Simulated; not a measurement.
# LaS (110): surface energy and levels

This session takes LaS and sets out to compute energy, relaxation and work function or band edges of the (110) face.

Program: an electronic-structure code. Level of theory: DFT LDA, scalar-relativistic, plane waves, PAW. These are calculated values, not measurements.

1 further run of the same task is left out (set aside as unsound or not needed).

## (1) The system as given

Symmetry: Fm-3m, No. 225, cubic system. Conventional cell: a = 5.768 Å, b = 5.768 Å, c = 5.768 Å, α = 90.00°, β = 90.00°, γ = 90.00°. La (site symmetry m-3m) is surrounded by 6 S at 2.88 Å. S (site symmetry m-3m) has 6 La at 2.88 Å as nearest neighbours.

Structure file:

```xyz
2
Lattice="0.0000 2.8840 2.8840 2.8840 0.0000 2.8840 2.8840 2.8840 0.0000" Properties=species:S:1:pos:R:3 pbc="T T T"
La    0.0000    0.0000    0.0000
S     2.8840    2.8840    2.8840
```

It is the result of an earlier relaxation at this level (volume 23.99 Å³/atom; gap on the mesh: none (metal)).

## (2) Bulk reference on the slab's mesh

Contents of input.yaml:

```yaml
crystal:
  lattice:
    - [4.0785460586, 0.0, 0.0]
    - [0.0, 5.7679351509, 0.0]
    - [2.0392730293, 2.8839675755, 2.0392730293]
  atoms:
    - { symbol: La, position: [0.0, 0.0, 0.0] }
    - { symbol: S, position: [0.0, 0.5, 0.0] }
basis:
  ecutwfc: 420
kpoints:
  mp_grid: { grid: [9, 6, 17] }
hamiltonian:
  xc: lda
scf:
  occupations: { method: gaussian, width: 0.1 }
output:
  forces: true
  stress: true
  eigenvalues: true
```

Command:

```
$ dft run input.yaml --threads 1 --pin off --max-ram 2560MiB --backend cpu --events-out ev --progress --plain --runs-dir out
```

Output, shortened:

```text
[...]
SCF converged after 6 iterations
Free energy (F): -6950.231846 eV
[...]
E sigma→0 (E₀):  -6950.229091 eV
Entropy (-TS):   -0.005509 eV (-2.755 meV/atom)
Fermi energy:    11.988864 eV
[...]
--- Forces (eV/Å), atoms counted from 1 ---
  atom   1  La     0.00000000     0.00000000     0.00000000
  atom   2  S      0.00000000     0.00000000     0.00000000
[...]
--- Stress (GPa, compression-positive) ---
       -0.060451       0.030572      -0.006536
        0.030572       0.184907      -0.027257
       -0.006536      -0.027257      -0.143636
  P = ⅓ Tr σ = -0.0064 GPa (-0.064 kbar)
--- Band table (eV; the first three rows and the last of 460) ---
  k-point 0: bands = ["-20.8820", "-4.3235", "-4.3219", "-4.3213", "-1.8569", "8.8132", "8.8136", "8.8142", "12.1807", "12.1808", "12.1822", "13.2207", "13.2216"]
[...]
```

It took 33 s on 1 thread of AMD EPYC (Zen 3), shared host; peak memory 0.56 GiB.

The bulk reference has the slab's in-plane cell, mesh and smearing. Its energy with the smearing taken to zero: -3475.1145 eV/atom.

## (3) Cutting the (110) slab

Miller indices refer to the conventional cell of the relaxed bulk, Fm-3m (No. 225): a = 5.768 Å, b = 5.768 Å, c = 5.768 Å, α = 90.00°, β = 90.00°, γ = 90.00°.

Cut from the relaxed bulk: a (110) slab, 12.2 Å thick as cut, with 15 Å of vacuum; its outer planes are LaS (top) and LaS (bottom).

The slab as cut. Its planes from the bottom up:

```csv
plane,atoms per cell,height over the lowest (Å)
1,LaS,0.00
2,LaS,2.04
3,LaS,4.08
4,LaS,6.12
5,LaS,8.16
6,LaS,10.20
7,LaS,12.24
```

## (4) Single point on the unrelaxed (110) slab

A dipole layer in the vacuum cancels the field that periodic copies would set up if the slab's two faces differ.

Contents of input.yaml:

```yaml
crystal:
  lattice:
    - [4.0785460586, 0.0, 0.0]
    - [0.0, 5.7679351509, 0.0]
    - [0.0, 0.0, 27.2356381759]
  atoms:
    - { symbol: La, position: [0.5, 0.5, 0.275374491] }
    - { symbol: S, position: [0.5, 0.0, 0.275374491] }
    - { symbol: La, position: [0.0, 0.0, 0.3502496607] }
    - { symbol: S, position: [0.0, 0.5, 0.3502496607] }
    - { symbol: La, position: [0.5, 0.5, 0.4251248303] }
    - { symbol: S, position: [0.5, 0.0, 0.4251248303] }
    - { symbol: La, position: [0.0, 0.0, 0.5] }
    - { symbol: S, position: [0.0, 0.5, 0.5] }
    - { symbol: La, position: [0.5, 0.5, 0.5748751697] }
    - { symbol: S, position: [0.5, 0.0, 0.5748751697] }
    - { symbol: La, position: [0.0, 0.0, 0.6497503393] }
    - { symbol: S, position: [0.0, 0.5, 0.6497503393] }
    - { symbol: La, position: [0.5, 0.5, 0.724625509] }
    - { symbol: S, position: [0.5, 0.0, 0.724625509] }
basis:
  ecutwfc: 420
kpoints:
  mp_grid: { grid: [9, 6, 1] }
hamiltonian:
  xc: lda
scf:
  occupations: { method: gaussian, width: 0.1 }
output:
  forces: true
  stress: true
  eigenvalues: true
  write_density: true
  write_potential: true
  elf: true
  volumetric_format: npy
efield:
  axis: 3
  dipole_correction: true
```

Command:

```
$ dft run input.yaml --threads 1 --pin off --max-ram 2560MiB --backend cpu --events-out ev --progress --plain --runs-dir out
```

Output:

```text
Warning: RAYON_NUM_THREADS=1 ignored (pool sized by the plan → 1); use --threads N
Engine: dft, x86_64-unknown-linux-gnu
Pseudopotentials: kind: paw
Pseudopotential: La, paw, valence charge 11, recommended cutoff 420 eV (normal), La.paw
Pseudopotential: S, paw, valence charge 6, recommended cutoff 420 eV (normal), S.paw
Functional definition: SPW92
  exchange = slater_x
  correlation = pw_c
Crystal: 14 atoms, lattice volume = 640.713 Å³
Basis set: ecut = 420 eV, 12553 PW (Γ)
Bands: 74, of which v1, the nominal top of the filled ones, is band 60 counted from 1 (59 counted from 0)
Symmetry: 4 space group operations
k-points: 20 of 54
Non-local potential: La, projectors of the file, l = 0: 3, l = 1: 2, l = 2: 2, l = 3: 3
Non-local potential: S, projectors of the file, l = 0: 2, l = 1: 2, l = 2: 2
PAW form: soft (Blöchl's): semilocal exchange-correlation on the pseudo side does not see the compensation charge
PAW frozen core: La, regenerated for the run's functional, and the local potential with it (the file was generated under x = pbe(κ = 0.804, μ = 0.2195149727645171), c = pbe(β = 0.06672455060314922))
PAW frozen core: S, regenerated for the run's functional, and the local potential with it (the file was generated under x = pbe(κ = 0.804, μ = 0.2195149727645171), c = pbe(β = 0.06672455060314922))
PAW one-centre angular grid: La, 590 points (default); XC on 64 Gauss nodes
PAW one-centre angular grid: S, 110 points (default); XC on 64 Gauss nodes
Initial density: superposition of atomic densities (neutral atoms: chi_scale 0, normalization atom), corrected by the library's trained network
Initial wavefunctions: pseudopotential atomic-orbital guess
Functional: x = slater, c = lda
SCF iter   1: F=—  HF=-48647.726779 eV  |F-HF|=—  |Δ(HF+E_count)|=         —  Δρ=4.06e-3  dr2=4.21e-1  ethr=1.77e-3  p=0.000 e·Å  D=1.33e-13 V/Å  ΔV_dip=-0.00 eV  dr2_dipole=2.95e-8  V_vac-E_F(+/−)=2.87/2.87 eV  ⟨swp⟩=8.8  Hψ=7988  notcnv=0
efield: sawtooth ramp at fractional position 0.9500 (placed from the atoms, in the widest stretch of the axis that holds none; the zero of the levels goes with the place), width 0.1000; the density the first Hamiltonian is built on has a dipole p = 0.000 e·Å; the dipole correction subtracts the counter field D = 1.33e-13 V/Å, which shifts the + side's vacuum level by -0.00 eV against the − side's; the planar-averaged density in the ramp window peaks in size at 1.1e-4 e/Å³
preconditioner: auto → LDOS  [metal: Δε(μ)=0.015 eV  Ē_g=10.930 eV  σ=0.100 eV  W_gap=0.08  n_scr=96 (ndim 8)  ℏωp=15.0 eV  f_vac=0.415  D(μ)=9.48/eV (n_scr^D=46)  β→1.0]
SCF iter   2: F=—  HF=-48647.694668 eV  |F-HF|=—  |Δ(HF+E_count)|=   3.21e-2  Δρ=2.07e-3  dr2=6.47e-2  ethr=3.54e-4  p=0.000 e·Å  D=1.43e-5 V/Å  ΔV_dip=-0.00 eV  dr2_dipole=1.08e-8  V_vac-E_F(+/−)=2.53/2.53 eV  ⟨swp⟩=4.0  Hψ=3168  notcnv=0  defer=118
SCF iter   3: F=—  HF=-48647.686816 eV  |F-HF|=—  |Δ(HF+E_count)|=   7.85e-3  Δρ=7.41e-4  dr2=2.19e-2  ethr=5.44e-5  p=0.000 e·Å  D=5.35e-6 V/Å  ΔV_dip=-0.00 eV  dr2_dipole=4.23e-10  V_vac-E_F(+/−)=2.58/2.58 eV  ⟨swp⟩=3.5  Hψ=2762  notcnv=0  defer=114
SCF iter   4: F=—  HF=-48647.684752 eV  |F-HF|=—  |Δ(HF+E_count)|=   2.06e-3  Δρ=2.73e-4  dr2=3.35e-3  ethr=1.84e-5  p=0.000 e·Å  D=4.49e-6 V/Å  ΔV_dip=-0.00 eV  dr2_dipole=5.11e-9  V_vac-E_F(+/−)=2.53/2.53 eV  ⟨swp⟩=2.0  Hψ=1641  notcnv=0  defer=108
SCF iter   5: F=—  HF=-48647.684564 eV  |F-HF|=—  |Δ(HF+E_count)|=   1.88e-4  Δρ=9.18e-5  dr2=2.74e-4  ethr=2.82e-6  p=0.000 e·Å  D=2.74e-6 V/Å  ΔV_dip=-0.00 eV  dr2_dipole=1.15e-9  V_vac-E_F(+/−)=2.49/2.49 eV  ⟨swp⟩=2.9  Hψ=2515  notcnv=0  defer=108
SCF iter   6: F=—  HF=-48647.684569 eV  |F-HF|=—  |Δ(HF+E_count)|=   5.55e-6  Δρ=3.44e-5  dr2=1.74e-5  ethr=2.30e-7  p=0.000 e·Å  D=1.28e-6 V/Å  ΔV_dip=-0.00 eV  dr2_dipole=1.35e-10  V_vac-E_F(+/−)=2.48/2.48 eV  ⟨swp⟩=2.4  Hψ=2412  notcnv=0  defer=108
SCF iter   7: F=—  HF=-48647.684826 eV  |F-HF|=—  |Δ(HF+E_count)|=   2.57e-4  Δρ=1.25e-5  dr2=2.72e-6  ethr=1.46e-8  p=0.000 e·Å  D=5.34e-7 V/Å  ΔV_dip=-0.00 eV  dr2_dipole=1.13e-11  V_vac-E_F(+/−)=2.47/2.47 eV  ⟨swp⟩=2.4  Hψ=2395  notcnv=0  defer=108
SCF iter   8: F=—  HF=-48647.684827 eV  |F-HF|=—  |Δ(HF+E_count)|=   1.08e-6  Δρ=6.71e-6  dr2=1.24e-6  ethr=2.28e-9  p=0.000 e·Å  D=1.74e-7 V/Å  ΔV_dip=-0.00 eV  dr2_dipole=1.18e-12  V_vac-E_F(+/−)=2.47/2.47 eV  ⟨swp⟩=2.4  Hψ=2370  notcnv=0  defer=108
SCF iter   9: F=—  HF=-48647.684827 eV  |F-HF|=—  |Δ(HF+E_count)|=   7.52e-8  Δρ=2.57e-6  dr2=2.01e-7  ethr=1.04e-9  p=0.000 e·Å  D=7.27e-8 V/Å  ΔV_dip=-0.00 eV  dr2_dipole=5.48e-13  V_vac-E_F(+/−)=2.47/2.47 eV  ⟨swp⟩=2.1  Hψ=1791  notcnv=0  defer=108
SCF iter  10: F=-48647.684827 eV  HF=-48647.684827 eV  |F-HF|=1.71e-9  |Δ(HF+E_count)|=   4.87e-8  Δρ=8.64e-7  dr2=1.01e-8  ethr=8.40e-11  p=0.000 e·Å  D=2.00e-8 V/Å  ΔV_dip=-0.00 eV  dr2_dipole=2.12e-13  V_vac-E_F(+/−)=2.47/2.47 eV  ⟨swp⟩=25.0  Hψ=14064  notcnv=0
WARN: efield: at this solve's end the planar-averaged density reaches 2.27e-5 e/Å³ inside the ramp window [0.9133, 0.0867] (bound 1e-5 e/Å³); the window's nearer edge stands 5.14 Å from this solve's nearest atom along the axis. Its work functions, free energy, forces, stress, dipole, levels and responses can be off, and this figure does not tell by how much. A short vacuum, a low `basis.ecutwfc` or `basis.ecutrho_ratio` and negative occupations (`scf.occupations.method`) can put density there. See the manual's quickstart, § The vacuum guard
SCF 1 converged in 10 iterations: F = -48647.684827 eV  dr2 = 1.01e-8
WARN: The output density's exchange-correlation potential varies sharply where the density is thin. Do not read a vacuum level from v_tot or v_xc, or from such a field of the output density. On a cell that repeats whose density bears no net charge and no dipole along the vacuum's axis use v_es (v_loc + v_h of the components); under efield.dipole_correction with no amplitude use v_es + v_field, which holds any external_charges[].barrier, or the levels of the report's work_function block, which leave it out; under a non-zero efield.amplitude the vacuum is tilted and has no level; on a cell that repeats and bears such a dipole with no correction it is tilted too, and efield.dipole_correction with no amplitude gives each side of its ramp a level where efield: is served; in a cell that repeats whose density bears a net charge (total_charge, or a fill off its count) it is curved and has none; of a slab under crystal.periodic whose density bears no net charge use v_es, which has a level on each side, short of where the two are joined; of another it falls or rises all the way out and has none; of a slab beside external_charges read slab_vacuum_level instead, which it has where they leave it neutral. The grid or the basis barely resolves most such structure, and the values can differ between equally converged runs; as a rule a tighter scf.convergence.dr2_threshold does not remove it. Where the density itself ripples (under the LDA too) a higher basis.ecutwfc lessens it. The files hold the spikes' plane waves up to the density's cutoff. Files: v_tot_of_output_density and the like, and their columns of v_z.tsv (output.write_potential); v_xc_of_output_density and the like, and their columns of v_comp_z.tsv (output.write_potential_components). Measured: with its Gaussian average of σ = 0.25 Å subtracted twice, the exchange-correlation potential is over 0.1 eV at 126 of the grid points where the equally averaged density (valence and model cores) is under 1e-3 e/Å³, and 0.203 eV at the most among them, at an averaged density of 2.3e-5 e/Å³. The input density's (outcome.potential() and, of a run that writes arrays, v_tot and v_xc) is over 0.1 eV, so measured, at 126 points of its own thin density, 0.203 eV at the most. See output.write_potential in the manual, Limitations
SCF converged after 10 iterations
Free energy (F): -48647.684827 eV
Harris-Foulkes:  -48647.684827 eV  (|F-HF|=1.71e-9)
Internal energy: -48647.633967 eV  (E = F + TS)
E sigma→0 (E₀):  -48647.659397 eV
Entropy (-TS):   -0.050860 eV (-3.633 meV/atom)
Fermi energy:    5.135672 eV
Dipole field:    D = 0.000000 V/Å  (p = 0.000001 e·Å, saw-weighted, corrected)
Work function:   Φ+ = 2.4664 eV   Φ− = 2.4667 eV
Levels:          The Fermi level and band energies are counted from a zero that moves with the ramp; work functions are not
Vacuum region:   at the solve's end the planar-averaged density reaches 2.27e-5 e/Å³ inside the ramp window [0.9133, 0.0867] (bound 1e-5 e/Å³)
--- Per-component energies (eV) ---
  E_band       = -915.167907
  E_kinetic    = 2111.256978
  E_local      = -59158.263751  (includes V_loc(G=0)·N_el)
  E_nonlocal   = 907.244209
  E_hartree    = 28698.333805
  E_xc         = -1650.673718
  E_vxc        = -1657.113149  (∫ρ·V_xc dr)
  E_paw        = -40695.461826  (= ΣΔE_a)
  E_vpaw       = -514.973689  (= ΣTr[D̂ρ^β])
  E_aug_tail   = 0.000010  (compensation charges beyond the density's cutoff)
  E_efield     = 0.000000  (sawtooth field / dipole correction)
  E_vefield    = 0.000000  (∫n·V_field dr)
  E_ewald      = 21136.598930
  E_core_change = 3.331397  (= ΣΔE_core)
  E_smearing   = -0.050860  (= −TS)
  E_closure    = 0.000000  (closes the sum)
  Σ components = -48647.684827   (vs F -48647.684827, Δ=0.00e0)
--- Forces (eV/Å), atoms counted from 1 ---
  atom   1  La     0.00000000     0.00000000     0.95330936
  atom   2  S      0.00000000     0.00000000    -0.13763035
  atom   3  La     0.00000000     0.00000000    -0.17798187
  atom   4  S      0.00000000     0.00000000    -0.54257434
  atom   5  La     0.00000000     0.00000000    -0.18495515
  atom   6  S      0.00000000     0.00000000     0.01436221
  atom   7  La     0.00000000     0.00000000     0.00000007
  atom   8  S      0.00000000     0.00000000     0.00000001
  atom   9  La     0.00000000     0.00000000     0.18495517
  atom  10  S      0.00000000     0.00000000    -0.01436223
  atom  11  La     0.00000000     0.00000000     0.17798177
  atom  12  S      0.00000000     0.00000000     0.54257426
  atom  13  La     0.00000000     0.00000000    -0.95330965
  atom  14  S      0.00000000     0.00000000     0.13763043
  max |Σ_I F_I| component: 3.06e-7 eV/Å
--- Stress (GPa, compression-positive) ---
       -0.767463       0.000000       0.000000
        0.000000      -1.672258       0.000000
        0.000000       0.000000      -0.852334
  P = ⅓ Tr σ = -1.0974 GPa (-10.974 kbar)
--- Band table (eV; the first three rows and the last of 20) ---
  k-point 0: bands = ["-28.4022", "-28.4022", "-27.7202", "-27.6695", "-27.6345", "-27.6061", "-27.6050", "-12.4774", "-12.4382", "-12.2000", "-12.1967", "-12.1220", "-12.0071", "-11.9188", "-11.9046", "-11.9043", "-11.7378", "-11.7220", "-11.6517", "-11.5145", "-11.4535", "-11.3543", "-11.3306", "-11.3261", "-11.2284", "-11.2152", "-11.1674", "-11.1673", "-8.5616", "-8.4157", "-8.1408", "-7.9094", "-7.6521", "-7.3754", "-7.2665", "-0.0290", "0.1203", "0.5316", "0.5961", "0.7361", "0.8900", "1.0092", "1.3531", "1.3940", "1.4394", "1.4885", "1.5809", "1.6044", "1.6069", "1.8133", "1.8251", "2.1744", "2.2699", "2.2766", "2.4377", "2.5669", "3.5562", "4.3901", "4.9775", "5.1273", "5.2381", "5.2399", "5.3344", "5.4122", "5.4464", "5.6636", "5.7518", "5.7622", "5.9808", "6.0132", "6.0694", "6.2065", "6.2228", "6.2501"]
  k-point 1: bands = ["-28.4018", "-28.4018", "-27.7130", "-27.6654", "-27.6357", "-27.6118", "-27.6089", "-12.5384", "-12.4896", "-12.2987", "-12.2534", "-12.1849", "-12.1376", "-11.9215", "-11.9019", "-11.9017", "-11.7022", "-11.6826", "-11.5681", "-11.4431", "-11.4355", "-11.4135", "-11.3209", "-11.2753", "-11.2496", "-11.2302", "-11.1862", "-11.1792", "-8.3885", "-8.2632", "-8.0050", "-7.7780", "-7.5380", "-7.2576", "-7.1548", "-0.1158", "0.0173", "0.4518", "0.5604", "0.7001", "0.7310", "0.9722", "1.1032", "1.1636", "1.2188", "1.2364", "1.3140", "1.3204", "1.3439", "1.5648", "1.7770", "1.8251", "1.8373", "2.1244", "2.3874", "2.5145", "3.6255", "4.4326", "4.9601", "5.1613", "5.2786", "5.3957", "5.4179", "5.5945", "5.6518", "5.6536", "5.8534", "5.8898", "5.9838", "6.1095", "6.1230", "6.1423", "6.1777", "6.2587"]
  k-point 2: bands = ["-28.4009", "-28.4009", "-27.6936", "-27.6546", "-27.6440", "-27.6224", "-27.6194", "-12.6492", "-12.5759", "-12.4736", "-12.3710", "-12.2611", "-12.2324", "-12.0114", "-11.8964", "-11.8963", "-11.7561", "-11.6588", "-11.4349", "-11.3873", "-11.3856", "-11.3528", "-11.2936", "-11.2708", "-11.2485", "-11.2353", "-11.2234", "-11.2107", "-8.0626", "-7.9434", "-7.7243", "-7.5035", "-7.2935", "-7.0080", "-6.9155", "-0.3475", "-0.2746", "0.1806", "0.1851", "0.4405", "0.4920", "0.5806", "0.6205", "0.6315", "0.6762", "0.9012", "0.9299", "0.9724", "1.0899", "1.2416", "1.3928", "1.4888", "1.7177", "2.0213", "2.2940", "2.4189", "3.8344", "4.5508", "4.7270", "5.2292", "5.2707", "5.5480", "5.5744", "5.8644", "5.9501", "6.1046", "6.1128", "6.1261", "6.1328", "6.1562", "6.1967", "6.2305", "6.2313", "6.2647"]
  k-point 19: bands = ["-28.3750", "-28.3750", "-27.6411", "-27.6304", "-27.6155", "-27.5987", "-27.5961", "-12.6585", "-12.5969", "-12.5557", "-12.4426", "-12.3365", "-12.2938", "-12.2222", "-12.2162", "-12.0500", "-11.9688", "-11.7224", "-11.6758", "-11.6616", "-11.5575", "-11.4511", "-11.4172", "-11.4084", "-11.3444", "-11.2911", "-11.2780", "-11.2772", "-7.8512", "-7.7363", "-7.5744", "-7.3404", "-7.1853", "-6.8309", "-6.7618", "-0.4820", "-0.4429", "-0.0723", "-0.0051", "0.2259", "0.4063", "0.4515", "0.4776", "0.5906", "0.6027", "0.6573", "0.8676", "0.8976", "0.9276", "1.0984", "1.2373", "1.2836", "1.5462", "1.6042", "1.9202", "1.9346", "5.6630", "5.7098", "5.7120", "5.7522", "5.8566", "5.9063", "5.9305", "5.9844", "5.9904", "6.0635", "6.0799", "6.0876", "6.1449", "6.1706", "6.2014", "6.2427", "6.2487", "6.2552"]
```

Run time: 6.2 min. Hardware: 1 thread of AMD EPYC (Zen 3), shared host; peak memory 1 GiB.

This gives work function 2.47 eV.

Plane-averaged electrostatic potential energy of an electron across the slab, counted from the Fermi level:

(z (Å), V (eV)): (1.70, 2.47), (2.27, 2.47), (2.55, 2.47), (3.12, 2.46), (3.69, 2.45), (4.26, 2.43), (4.54, 2.41), (5.11, 2.30), (5.67, 2.00), (5.96, 1.62), (6.53, -0.76), (7.09, -7.84), (7.66, -9.20), (7.94, -7.86), (8.51, -2.83), (9.08, -7.79), (9.36, -9.32), (9.93, -8.44), (10.50, -2.98), (11.06, -7.24), (11.35, -9.18), (11.92, -8.75), (12.48, -3.20), (12.77, -3.54), (13.33, -9.06), (13.90, -9.06), (14.47, -3.54), (14.75, -3.20), (15.32, -8.75), (15.89, -9.18), (16.17, -7.24), (16.74, -2.98), (17.31, -8.44), (17.87, -9.32), (18.16, -7.79), (18.72, -2.83), (19.29, -7.86), (19.58, -9.20), (20.14, -7.84), (20.71, -0.76), (21.28, 1.62), (21.56, 2.00), (22.13, 2.30), (22.70, 2.41), (22.98, 2.43), (23.55, 2.45), (24.11, 2.46), (24.68, 2.47), (24.97, 2.47), (25.53, 2.47)

Density in a lattice plane of the grid's cell (edges 5.77 and 27.24 Å, at 0.500 of the third edge), which holds La and S.

Ten even steps from ' ' (0.00 e/Å³) to '@' (1.59 e/Å³):
```
            
            
            
            
**::::@@::::
**::::@@::::
            
**::::@@::::
**::::@@::::
            
**::::@@::::
**::::@@::::
            
**::::@@::::
**::::@@::::
            
            
            
            
            
```
Columns run along the first of these edges and rows up along the second, over one cell in 6 and 20 even steps from the bottom left corner. Atoms in the plane (fractional): La at (0.50, 0.28), S at (0.00, 0.28), La at (0.50, 0.43), S at (0.00, 0.43), La at (0.50, 0.57), S at (0.00, 0.57), La at (0.50, 0.72), S at (0.00, 0.72).

ELF in the same plane.

Ten even steps from '0' (0.00) to '9' (0.83):
```
000000
000000
000000
320002
996969
985958
011111
986968
986968
111011
986968
986968
011111
985958
996969
320002
000000
000000
000000
000000
```
Columns run along the first of these edges and rows up along the second, over one cell in 6 and 20 even steps from the bottom left corner. Atoms in the plane (fractional): La at (0.50, 0.28), S at (0.00, 0.28), La at (0.50, 0.43), S at (0.00, 0.43), La at (0.50, 0.57), S at (0.00, 0.57), La at (0.50, 0.72), S at (0.00, 0.72).

Both are smooth fields of the valence electrons: close to the nuclei they are not physical.

The highest ELF values outside the cores: 0.88 in the shell around S, 0.8 Å from S.

(Continued in part 2 of 2.)
